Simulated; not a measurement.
# InSb: a line through an energy map, part 2 of 2

How does the energy of InSb (Fm-3m, No. 225; 2 atoms in the cell) vary with strain +e along z and -e/2 along x and y, at strain +e along x and -e along y = −3.7 %?

DFT PBEsol, scalar-relativistic, plane waves, PAW. The steps go on from the part before.

## Step 6: The run at (−3.7 %, 0 %)

input.yaml

```yaml
crystal:
  lattice:
    - [0.0, 3.129390481, 3.0186075827]
    - [2.9078246844, 0.0, 3.0186075827]
    - [2.9078246844, 3.129390481, 0.0]
  atoms:
    - { symbol: In, position: [0.0, 0.0, 0.0] }
    - { symbol: Sb, position: [0.5, 0.5, 0.5] }
basis:
  ecutwfc: 420
kpoints:
  mp_grid: { grid: [14, 14, 14] }
hamiltonian:
  xc: pbesol
  pseudopotentials: { kind: paw, paw: { folder: soft_1 } }
scf:
  occupations: { method: gaussian, width: 0.15 }
output:
  forces: true
  stress: true
  eigenvalues: true
  write_density: true
  write_potential: true
  elf: true
  volumetric_format: npy
```

Launch:

```
> dft run input.yaml --threads 1 --pin off --max-ram 2048MiB --backend cpu --events-out ev --progress --plain --runs-dir out
```

What it wrote, shortened:

```text
Warning: <dir> the record states the generating functional pbe (its physics header spells it `PBE`), which answers neither for hamiltonian.xc's functional nor for the pbesol family's — results may be inconsistent (PPs are generated against a specific XC)
[...]
Warning: RAYON_NUM_THREADS=1 ignored (pool sized by the plan → 1); use --threads N
[...]
Pseudopotentials: kind: paw
Pseudopotential: In, paw, valence charge 13, recommended cutoff 420 eV (normal), <dir>
Pseudopotential: Sb, paw, valence charge 15, recommended cutoff 420 eV (normal), <dir>
Functional definition: PBEsol
[...]
Crystal: 2 atoms, lattice volume = 54.937 Å³
Basis set: ecut = 420 eV, 1069 PW (Γ), exchange–correlation on 60×60×60 points (8 copies of the dense FFT grid, shifted against one another)
Bands: 18, of which v1, the nominal top of the filled ones, is band 14 counted from 1 (13 counted from 0)
Symmetry: 8 space group operations
Space group: Fmmm (ITA 69), of the structure as read, at distance tolerance 3.8e-5 Å
k-points: 428 of 2744
[...]
SCF iter   1: F=—  HF=-11933.615402 eV  |F-HF|=—  |Δ(HF+E_count)|=         —  Δρ=1.66e-2  dr2=1.22e-1  ethr=3.10e-3  ⟨swp⟩=5.9  Hψ=40628  notcnv=0
[...]
SCF iter   7: F=-11933.582845 eV  HF=-11933.582845 eV  |F-HF|=2.27e-8  |Δ(HF+E_count)|=   1.32e-7  Δρ=1.06e-5  dr2=7.39e-8  ethr=3.57e-10  ⟨swp⟩=11.0  Hψ=60393  notcnv=0
[...]
SCF converged after 7 iterations
Free energy (F): -11933.582845 eV
[...]
E sigma→0 (E₀):  -11933.575062 eV
Entropy (-TS):   -0.015565 eV (-7.783 meV/atom)
Fermi energy:    10.072794 eV
[...]
--- Forces (eV/Å), atoms counted from 1 ---
  atom   1  In     0.00000000     0.00000000     0.00000000
  atom   2  Sb     0.00000000     0.00000000    -0.00000000
[...]
--- Stress (GPa, compression-positive) ---
        4.485296       0.000000      -0.000000
        0.000000      -2.733611      -0.000000
       -0.000000      -0.000000      -0.115140
  P = ⅓ Tr σ = 0.5455 GPa (5.455 kbar)
--- Band table (eV; the first three rows and the last of 428) ---
  k-point 0: bands = ["-18.5662", "-18.5464", "-18.5434", "-18.5399", "-18.5306", "-4.3534", "-4.3236", "-4.3187", "-4.3052", "-4.2862", "-1.2304", "9.6109", "9.9362", "10.0371", "10.3860", "15.2615", "16.1126", "16.2278"]
[...]
```

Wall time 50 s (1 thread of Arm Neoverse N1, shared host); peak memory 0.56 GiB.

The maps below are laid out on this run's own conventional cell (a, b, c = 5.816, 6.037, 6.259 Å).

Density in a lattice plane of the grid's cell (edges 5.82 and 6.26 Å, at 0.000 of the third edge), which holds In and Sb.

Ten even steps from ' ' (0.07 e/Å³) to '@' (15.14 e/Å³):
```
++==::            ::++##++::            ::==
::..                ..::..                ..
                                            
                                            
                                            
                                            
                                            
::..                ..::..                ..
##++::            ::==++==::            ::++
@@##--            --++##++--            --##
##++::            ::==++==::            ::++
::..                ..::..                ..
                                            
                                            
                                            
                                            
                                            
::..                ..::..                ..
++==::            ::++##++::            ::==
##++--            --##@@##--            --++
```
Columns run along the first of these edges and rows up along the second, over one cell in 22 and 20 even steps from the bottom left corner. Atoms in the plane (fractional): In at (0.00, 0.00), In at (0.50, 0.50), Sb at (0.00, 0.50), Sb at (0.50, 0.00).

ELF in the same plane.

Values, 12 rows by 12 columns:
```
0.09 0.20 0.24 0.46 0.47 0.27 0.13 0.27 0.47 0.46 0.24 0.20
0.25 0.24 0.24 0.28 0.48 0.49 0.47 0.49 0.48 0.28 0.24 0.24
0.47 0.42 0.24 0.13 0.24 0.42 0.47 0.42 0.24 0.13 0.24 0.42
0.47 0.49 0.48 0.28 0.24 0.24 0.25 0.24 0.24 0.28 0.48 0.49
0.13 0.27 0.47 0.46 0.24 0.20 0.09 0.20 0.24 0.46 0.47 0.27
0.11 0.11 0.44 0.49 0.26 0.07 0.01 0.07 0.26 0.49 0.44 0.11
0.13 0.27 0.47 0.46 0.24 0.20 0.09 0.20 0.24 0.46 0.47 0.27
0.47 0.49 0.48 0.28 0.24 0.24 0.25 0.24 0.24 0.28 0.48 0.49
0.47 0.42 0.24 0.13 0.24 0.42 0.47 0.42 0.24 0.13 0.24 0.42
0.25 0.24 0.24 0.28 0.48 0.49 0.47 0.49 0.48 0.28 0.24 0.24
0.09 0.20 0.24 0.46 0.47 0.27 0.13 0.27 0.47 0.46 0.24 0.20
0.01 0.07 0.26 0.49 0.44 0.11 0.11 0.11 0.44 0.49 0.26 0.07
```
Columns run along the first of these edges and rows up along the second, over one cell in 12 and 12 even steps from the bottom left corner. Atoms in the plane (fractional): In at (0.00, 0.00), In at (0.50, 0.50), Sb at (0.00, 0.50), Sb at (0.50, 0.00).

Both are smooth fields of the valence electrons: close to the nuclei they are not physical.

The highest ELF values outside the cores: 0.57 on the Sb–In line, 1.4 Å from Sb.

Energy on the map's scale: 22 meV/atom.

## Step 7: The run at (−3.7 %, 5 %)

Changes to input.yaml since step 6:

```diff
@@ -2,5 +2,5 @@
   lattice:
-    - [0.0, 3.129390481, 3.0186075827]
-    - [2.9078246844, 0.0, 3.0186075827]
-    - [2.9078246844, 3.129390481, 0.0]
+    - [0.0, 3.0539252914, 3.1695379618]
+    - [2.8323594948, 0.0, 3.1695379618]
+    - [2.8323594948, 3.0539252914, 0.0]
   atoms:
@@ -21,5 +21 @@
   eigenvalues: true
-  write_density: true
-  write_potential: true
-  elf: true
-  volumetric_format: npy
```

Launch:

```
> dft run input.yaml --threads 1 --pin off --max-ram 2048MiB --backend cpu --events-out ev --progress --plain --runs-dir out
```

What it wrote, shortened:

```text
Warning: <dir> the record states the generating functional pbe (its physics header spells it `PBE`), which answers neither for hamiltonian.xc's functional nor for the pbesol family's — results may be inconsistent (PPs are generated against a specific XC)
[...]
Warning: RAYON_NUM_THREADS=1 ignored (pool sized by the plan → 1); use --threads N
[...]
Pseudopotentials: kind: paw
Pseudopotential: In, paw, valence charge 13, recommended cutoff 420 eV (normal), <dir>
Pseudopotential: Sb, paw, valence charge 15, recommended cutoff 420 eV (normal), <dir>
Functional definition: PBEsol
[...]
Crystal: 2 atoms, lattice volume = 54.832 Å³
Basis set: ecut = 420 eV, 1065 PW (Γ), exchange–correlation on 60×60×60 points (8 copies of the dense FFT grid, shifted against one another)
Bands: 18, of which v1, the nominal top of the filled ones, is band 14 counted from 1 (13 counted from 0)
Symmetry: 8 space group operations
Space group: Fmmm (ITA 69), of the structure as read, at distance tolerance 3.8e-5 Å
k-points: 428 of 2744
[...]
SCF iter   1: F=—  HF=-11933.540369 eV  |F-HF|=—  |Δ(HF+E_count)|=         —  Δρ=1.68e-2  dr2=1.24e-1  ethr=3.10e-3  ⟨swp⟩=5.9  Hψ=40889  notcnv=0
[...]
SCF iter   7: F=-11933.508138 eV  HF=-11933.508138 eV  |F-HF|=1.64e-8  |Δ(HF+E_count)|=   1.68e-7  Δρ=1.03e-5  dr2=8.04e-8  ethr=3.57e-10  ⟨swp⟩=3.7  Hψ=36586  notcnv=0
[...]
SCF converged after 7 iterations
Free energy (F): -11933.508138 eV
[...]
E sigma→0 (E₀):  -11933.500545 eV
Entropy (-TS):   -0.015185 eV (-7.592 meV/atom)
Fermi energy:    10.104641 eV
[...]
--- Forces (eV/Å), atoms counted from 1 ---
  atom   1  In     0.00000000     0.00000000    -0.00000000
  atom   2  Sb     0.00000000     0.00000000    -0.00000000
[...]
--- Stress (GPa, compression-positive) ---
        8.791086      -0.000000      -0.000000
       -0.000000      -1.019612      -0.000000
       -0.000000      -0.000000      -3.457520
  P = ⅓ Tr σ = 1.4380 GPa (14.380 kbar)
--- Band table (eV; the first three rows and the last of 428) ---
  k-point 0: bands = ["-18.5553", "-18.5272", "-18.5203", "-18.5126", "-18.5001", "-4.3839", "-4.3263", "-4.3133", "-4.3133", "-4.2724", "-1.2272", "9.3486", "10.0310", "10.2172", "10.5458", "14.9573", "15.8847", "16.0999"]
[...]
```

It took 38 s on 1 thread of Arm Neoverse N1, shared host; peak memory 0.57 GiB.

On the map this point reads 59 meV/atom.

## Step 8: Grid point (−3.7 %, 10 %)

Changes to input.yaml since step 7:

```diff
@@ -2,5 +2,5 @@
   lattice:
-    - [0.0, 3.0539252914, 3.1695379618]
-    - [2.8323594948, 0.0, 3.1695379618]
-    - [2.8323594948, 3.0539252914, 0.0]
+    - [0.0, 2.9784601019, 3.320468341]
+    - [2.7568943053, 0.0, 3.320468341]
+    - [2.7568943053, 2.9784601019, 0.0]
   atoms:
```

Launch:

```
> dft run input.yaml --threads 1 --pin off --max-ram 2048MiB --backend cpu --events-out ev --progress --plain --runs-dir out
```

What it wrote, shortened:

```text
[...]
SCF converged after 8 iterations
Free energy (F): -11933.333346 eV
[...]
E sigma→0 (E₀):  -11933.326542 eV
Entropy (-TS):   -0.013609 eV (-6.804 meV/atom)
Fermi energy:    10.188546 eV
[...]
--- Forces (eV/Å), atoms counted from 1 ---
  atom   1  In     0.00000000     0.00000000     0.00000000
  atom   2  Sb     0.00000000     0.00000000     0.00000000
[...]
--- Stress (GPa, compression-positive) ---
       14.533730       0.000000       0.000000
        0.000000       1.573877       0.000000
        0.000000       0.000000      -4.943261
  P = ⅓ Tr σ = 3.7214 GPa (37.214 kbar)
--- Band table (eV; the first three rows and the last of 428) ---
  k-point 0: bands = ["-18.5061", "-18.4719", "-18.4456", "-18.4316", "-18.4190", "-4.4206", "-4.3419", "-4.3081", "-4.3024", "-4.2506", "-1.2287", "9.1741", "10.1200", "10.2961", "10.9044", "14.1400", "15.9676", "16.5697"]
[...]
```

Wall time 36 s (1 thread of Arm Neoverse N1, shared host); peak memory 0.57 GiB.

On the map this point reads 147 meV/atom.

## Step 9: Grid point (−3.7 %, 15 %)

Changes to input.yaml since step 8:

```diff
@@ -2,5 +2,5 @@
   lattice:
-    - [0.0, 2.9784601019, 3.320468341]
-    - [2.7568943053, 0.0, 3.320468341]
-    - [2.7568943053, 2.9784601019, 0.0]
+    - [0.0, 2.9029949123, 3.4713987201]
+    - [2.6814291157, 0.0, 3.4713987201]
+    - [2.6814291157, 2.9029949123, 0.0]
   atoms:
```

Launch:

```
> dft run input.yaml --threads 1 --pin off --max-ram 2048MiB --backend cpu --events-out ev --progress --plain --runs-dir out
```

What it wrote, shortened:

```text
[...]
SCF converged after 8 iterations
Free energy (F): -11933.052914 eV
[...]
E sigma→0 (E₀):  -11933.047171 eV
Entropy (-TS):   -0.011486 eV (-5.743 meV/atom)
Fermi energy:    10.321811 eV
[...]
--- Forces (eV/Å), atoms counted from 1 ---
  atom   1  In     0.00000000     0.00000000    -0.00000000
  atom   2  Sb     0.00000000     0.00000000     0.00000000
[...]
--- Stress (GPa, compression-positive) ---
       22.019892       0.000000       0.000000
        0.000000       5.633506       0.000000
        0.000000       0.000000      -5.452694
  P = ⅓ Tr σ = 7.4002 GPa (74.002 kbar)
--- Band table (eV; the first three rows and the last of 428) ---
  k-point 0: bands = ["-18.4174", "-18.3734", "-18.3234", "-18.3026", "-18.2881", "-4.4662", "-4.3543", "-4.3003", "-4.2851", "-4.2196", "-1.2387", "9.0879", "10.0996", "10.7230", "10.8908", "13.9529", "15.9414", "16.1769"]
[...]
```

Run time: 40 s. Hardware: 1 thread of Arm Neoverse N1, shared host; peak memory 0.57 GiB.

On the map this point reads 287 meV/atom.

## Step 10: What came out

What follows sums up all 2 parts.

| strain +e along z and -e/2 along x and y (%) | step | energy (meV/atom) | slope (meV/atom per %) | pressure (GPa) |
| --- | --- | --- | --- | --- |
| −15 | 3 | 456 | −76 | 9.8 |
| −10 | 4 | 176 | −38 | 4.2 |
| −5 | 5 | 50 | −14 | 1.3 |
| 0 | 6 | 22 | 2 | 0.5 |
| 5 | 7 | 59 | 13 | 1.4 |
| 10 | 8 | 147 | 23 | 3.7 |
| 15 | 9 | 287 | 34 | 7.4 |

Energies count from the relaxed crystal. Slopes come from the forces (and the stress, where the cell changes), not from differences of energies.

What this shows: Along the line the energy is lowest at 0 %, 22 meV/atom from the zero. A fit to energies and slopes at the lowest point and its two neighbours puts the minimum at −0.7 %, with a curvature of about 2.7 meV/atom per %². Divided by the reference volume, that is a stiffness of about 160 GPa for this pattern of strain. The highest point computed, at −15 %, lies 434 meV/atom above the lowest. This is one cut through a surface in two coordinates; the map's lowest point lies off it. Spin-orbit coupling is left out for Sb.
